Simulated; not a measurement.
# ScGa3: stress in a strained cell, part 2 of 2

Aim: deform ScGa3 (equal xy, yz and zx engineering shear strains of +2 %) and compute stress, forces and field gradients with LAPW, PAW and all-electron datasets made for the crystal.

DFT LDA; a database cell (COD). «Crystal datasets» are all-electron PAW datasets made for this crystal.

### Step 5. All-electron PAW on datasets made for the crystal

File input.yaml:

```yaml
crystal:
  lattice:
    - [4.095, 0.04095, 0.04095]
    - [0.04095, 4.095, 0.04095]
    - [0.04095, 0.04095, 4.095]
  atoms:
    - { symbol: Sc, position: [0.0, 0.0, 0.0] }
    - { symbol: Ga, position: [0.0, 0.5, 0.5] }
    - { symbol: Ga, position: [0.5, 0.0, 0.5] }
    - { symbol: Ga, position: [0.5, 0.5, 0.0] }
kpoints:
  mp_grid: { grid: [9, 9, 9] }
scf:
  occupations: { method: fermi_dirac, width: 0.05 }
hamiltonian:
  xc: lda
  pseudopotentials: { kind: all_electron, datasets: crystal }
output:
  forces: true
  stress: true
  eigenvalues: true
  efg: { contact_densities: true }
```

Run with:

```bash
$ dft run input.yaml --threads 1 --pin off --max-ram 4096MiB --backend cpu --events-out ev --progress --plain --runs-dir out
```

Output:

```text
hamiltonian.pseudopotentials.datasets: crystal makes datasets for this crystal and solves the spheres of its atoms anew in each pass: cutoff 240.0 eV, the density's 960.0 eV; for an error of 0.50 meV an atom under PBE, 2.0 meV for the cell; an energy difference from a run of another recipe may be off by several times the error for the cell, under r2SCAN by more, where some 0.1 meV an atom stays at smaller errors; Sc in spheres of 1.376 Å, 11 of its electrons in bands; Ga in spheres of 1.376 Å, 13 of its electrons in bands
Engine: dft
Pseudopotentials: kind: all_electron
Pseudopotential: Sc, paw, valence charge 11, recommended cutoff 240 eV (normal), Koelling and Harmon's equation, gaussian nucleus
Pseudopotential: Ga, paw, valence charge 13, recommended cutoff 240 eV (normal), Koelling and Harmon's equation, gaussian nucleus
Functional definition: SPW92
  exchange = slater_x
  correlation = pw_c
Crystal: 4 atoms, lattice volume = 68.649 Å³
Basis set: ecut = 240 eV, 595 PW (Γ)
Bands: 30, of which v1, the nominal top of the filled ones, is band 25 counted from 1 (24 counted from 0)
Symmetry: 12 space group operations
Space group: R-3m (ITA 166), of the structure as read, at distance tolerance 4.1e-5 Å
k-points: 85 of 729
Non-local potential: Sc, projectors of the file, l = 0: 3, l = 1: 2, l = 2: 2
Non-local potential: Ga, projectors of the file, l = 0: 1, l = 1: 1, l = 2: 2
PAW form: soft (Blöchl's): semilocal exchange-correlation on the pseudo side does not see the compensation charge
PAW one-centre angular grid: Sc, 590 points (default); XC on its mesh's 1957 points in the sphere
PAW one-centre angular grid: Ga, 590 points (default); XC on its mesh's 1917 points in the sphere
Initial density: superposition of atomic densities (neutral atoms: chi_scale 0, normalization atom)
Initial wavefunctions: pseudopotential atomic-orbital guess
Functional: x = slater, c = lda
iter 1 solved again at ethr=9.90e-4 eV; its pass at ethr=1.00e-1 eV (dr2=4.95e-1 eV) is discarded
SCF iter   1: F=—  HF=-179222.956586 eV  |F-HF|=—  |Δ(HF+E_count)|=         —  Δρ=2.34e-2  dr2=5.31e-1  ethr=9.90e-4  ⟨swp⟩=3.4  Hψ=12698  notcnv=0
preconditioner: auto → Kerker (q_TF=auto, 2.588 Å⁻¹)  [metal: Δε(μ)=0.038 eV  Ē_g=15.244 eV  σ=0.050 eV  W_gap=0.19  n_scr=18 (ndim 8)  ℏωp=31.1 eV  f_vac=0.000  D(μ)=1.31/eV (n_scr^D=6)]
SCF iter   2: F=—  HF=-179222.866970 eV  |F-HF|=—  |Δ(HF+E_count)|=   8.96e-2  Δρ=1.52e-2  dr2=2.46e-1  ethr=9.90e-4  ⟨swp⟩=2.1  Hψ=5105  notcnv=0  defer=4
SCF iter   3: F=—  HF=-179222.832674 eV  |F-HF|=—  |Δ(HF+E_count)|=   3.43e-2  Δρ=5.14e-3  dr2=3.57e-2  ethr=4.92e-4  ⟨swp⟩=3.2  Hψ=6241  notcnv=0  defer=2
SCF iter   4: F=—  HF=-179222.823038 eV  |F-HF|=—  |Δ(HF+E_count)|=   9.64e-3  Δρ=2.26e-3  dr2=6.65e-3  ethr=7.13e-5  ⟨swp⟩=3.2  Hψ=6069  notcnv=0  defer=4
SCF iter   5: F=—  HF=-179222.821862 eV  |F-HF|=—  |Δ(HF+E_count)|=   1.18e-3  Δρ=1.15e-3  dr2=1.74e-3  ethr=1.33e-5  ⟨swp⟩=3.2  Hψ=5171  notcnv=0  defer=4
SCF iter   6: F=—  HF=-179222.821136 eV  |F-HF|=—  |Δ(HF+E_count)|=   7.26e-4  Δρ=5.84e-4  dr2=4.04e-4  ethr=3.49e-6  ⟨swp⟩=3.2  Hψ=5800  notcnv=0
SCF iter   7: F=—  HF=-179222.820991 eV  |F-HF|=—  |Δ(HF+E_count)|=   1.45e-4  Δρ=2.95e-4  dr2=1.16e-4  ethr=8.08e-7  ⟨swp⟩=3.3  Hψ=5585  notcnv=0
iter 8 solved again at ethr=1.49e-8 eV; its pass at ethr=2.32e-7 eV (dr2=7.43e-6 eV) is discarded
SCF iter   8: F=—  HF=-179222.820964 eV  |F-HF|=—  |Δ(HF+E_count)|=   2.76e-5  Δρ=7.68e-5  dr2=6.74e-6  ethr=1.49e-8  ⟨swp⟩=3.1  Hψ=10136  notcnv=0  defer=3
eigensolver tolerance schedule: the retry pair's looser diagonalisation over-reported the residual by 0.10 of it (diagonalisation noise at 0.11 of the residual, at the tolerance the schedule requests for it); recorded, not acted on — ethr = c·dr2/N_el stays at c = 1.0e-1
SCF iter   9: F=—  HF=-179222.820964 eV  |F-HF|=—  |Δ(HF+E_count)|=   2.37e-7  Δρ=1.59e-5  dr2=2.35e-7  ethr=1.35e-8  ⟨swp⟩=3.4  Hψ=5274  notcnv=0
SCF iter  10: F=-179222.820964 eV  HF=-179222.820964 eV  |F-HF|=4.94e-8  |Δ(HF+E_count)|=   1.82e-8  Δρ=7.69e-6  dr2=6.01e-8  ethr=4.70e-10  ⟨swp⟩=4.1  Hψ=5524  notcnv=0
SCF 1 converged in 10 iterations: F = -179222.820970 eV  dr2 = 6.01e-8
  Residual-converged pass: ⟨swp⟩=4.2  Hψ=7086  notcnv=0  max |occ|·‖R‖ = 6.6e-6 eV (tolerance 6.7e-6 eV)  dr2=6.83e-8  dr2_onsite=2.27e-8  max |Δocc| = 5.6e-9
SCF converged after 10 iterations
Free energy (F): -179222.820970 eV
Harris-Foulkes:  -179222.820970 eV  (|F-HF|=4.94e-8)
Internal energy: -179222.810326 eV  (E = F + TS)
E sigma→0 (E₀):  -179222.815648 eV
Entropy (-TS):   -0.010644 eV (-2.661 meV/atom)
Past the cutoff: the bands carry plane waves up to 1.75 times it, of which those up to 1.5 times it add -0.000245 eV an atom, each by itself; the spheres take 0.000335 eV an atom off the energy for waves past 1.75 times it
By the cutoff:   a pressure is off by up to 0.008 GPa (1.2 times the spheres' own share and the shells' term, over an atom's volume, and 0.004 GPa: a bound that held against runs at twice the plane waves)
Past the cutoffs: a stress includes 0.0014 GPa for waves and charges beyond them, in addition to the slope of what the spheres take
In the spheres:  the bands' charges fall short by 1.9e-6 e at most (sound up to 1e-3)
Fermi energy:    13.331375 eV
--- Per-component energies (eV) ---
  The terms above E_closure are by the made datasets' own strengths, without shells solved beside the bands.
--- Forces (eV/Å), atoms counted from 1 ---
  atom   1  Sc    -0.00000000    -0.00000000    -0.00000000
  atom   2  Ga     0.00000000     0.00000000    -0.00000000
  atom   3  Ga     0.00000000     0.00000000     0.00000000
  atom   4  Ga     0.00000000    -0.00000000     0.00000000
  max |Σ_I F_I| component: 3.84e-29 eV/Å
--- Stress (GPa, compression-positive) ---
       -5.387454      -0.675293      -0.675293
       -0.675293      -5.387454      -0.675293
       -0.675293      -0.675293      -5.387454
  P = ⅓ Tr σ = -5.3875 GPa (-53.875 kbar)
--- PAW observables at the nuclei: V_zz in 10²¹ V/m², potentials from the cell's mean, atoms counted from 1 ---
  atom   1  Sc V_zz =    +0.831616   η = 0.0000   by run symmetry: allowed
            electrostatic potential = -2369.124304 V   contact ρ = 48275.083532 e/Å³
  atom   2  Ga V_zz =    +6.461468   η = 0.2017   by run symmetry: allowed
            electrostatic potential = -4131.460857 V   contact ρ = 186549.218514 e/Å³
  atom   3  Ga V_zz =    +6.461468   η = 0.2017   by run symmetry: allowed
            electrostatic potential = -4131.460857 V   contact ρ = 186549.218523 e/Å³
  atom   4  Ga V_zz =    +6.461468   η = 0.2017   by run symmetry: allowed
            electrostatic potential = -4131.460857 V   contact ρ = 186549.218517 e/Å³
--- Band table (eV; the first three rows and the last of 85) ---
  k-point 0: bands = ["-35.4910", "-14.4543", "-14.4371", "-14.4371", "-1.8212", "-1.8019", "-1.7926", "-1.7926", "-1.6650", "-1.6650", "-1.5455", "-1.5243", "-1.5243", "-1.4657", "-1.4657", "-1.3589", "-1.3402", "-1.3402", "-1.3323", "2.4156", "10.1242", "10.1242", "11.3223", "11.4876", "11.4876", "15.0274", "15.0274"]
  k-point 1: bands = ["-35.4909", "-14.4558", "-14.4395", "-14.4370", "-1.8108", "-1.7945", "-1.7849", "-1.7808", "-1.6614", "-1.6554", "-1.5454", "-1.5263", "-1.5234", "-1.4728", "-1.4655", "-1.3663", "-1.3551", "-1.3492", "-1.3370", "2.5301", "9.2246", "10.2185", "11.4156", "11.5235", "12.1399", "14.9363", "14.9378"]
  k-point 2: bands = ["-35.4905", "-14.4616", "-14.4433", "-14.4367", "-1.7879", "-1.7778", "-1.7530", "-1.7465", "-1.6519", "-1.6289", "-1.5470", "-1.5301", "-1.5217", "-1.4937", "-1.4652", "-1.3968", "-1.3967", "-1.3768", "-1.3385", "2.8700", "7.8705", "10.5022", "11.5059", "11.6105", "13.0612", "14.6255", "14.7793"]
  k-point 84: bands = ["-35.4875", "-14.4774", "-14.4589", "-14.4586", "-1.7306", "-1.7122", "-1.7042", "-1.7032", "-1.6491", "-1.6416", "-1.6184", "-1.5353", "-1.5230", "-1.5147", "-1.4907", "-1.4901", "-1.3765", "-1.3685", "-1.3542", "7.1151", "7.4801", "7.7786", "9.3423", "10.3246", "10.5379", "10.5406", "15.8053"]
```

It took 32 s on 1 thread of Arm Neoverse V1, shared host; peak memory 0.66 GiB.

Result: pressure -5.39 GPa; no gap; Vzz Sc1 0.83 (η = 0.00), Ga2 6.46 (η = 0.20) (10²¹ V/m²).

### Step 6. Stress and forces compared

Stress (GPa, compression positive):

| method | xx | yy | zz | yz | xz | xy |
| --- | --- | --- | --- | --- | --- | --- |
| LAPW | -5.39 | -5.39 | -5.39 | -0.68 | -0.68 | -0.68 |
| PAW | -5.42 | -5.42 | -5.42 | -0.67 | -0.67 | -0.67 |
| crystal datasets | -5.39 | -5.39 | -5.39 | -0.68 | -0.68 | -0.68 |

| method | pressure (GPa) | Vzz Sc1 (10²¹ V/m²) | Vzz Ga2 (10²¹ V/m²) | SCF cycles, by the record's count |
| --- | --- | --- | --- | --- |
| LAPW | -5.39 | – | – | 10 |
| PAW | -5.42 | 0.78 | 6.45 | 7 |
| crystal datasets | -5.39 | 0.83 | 6.46 | 10 |

### Step 7. Summary of results

The summary covers parts 1 to 2.

| quantity | value |
| --- | --- |
| pressure | LAPW -5.39, PAW -5.42, crystal datasets -5.39 GPa |
| largest shear or deviatoric stress (LAPW) | 0.68 GPa |

**Reading.** The largest part of the stress beyond the pressure is 0.68 GPa in size; the atoms are carried along and not relaxed. No run of the undeformed cell stands beside it, so pressure and stress hold what the given cell had before the change, as far as its symmetry allows. PAW: stress within 0.04 GPa of LAPW. Crystal datasets: stress within 0.01 GPa of LAPW.
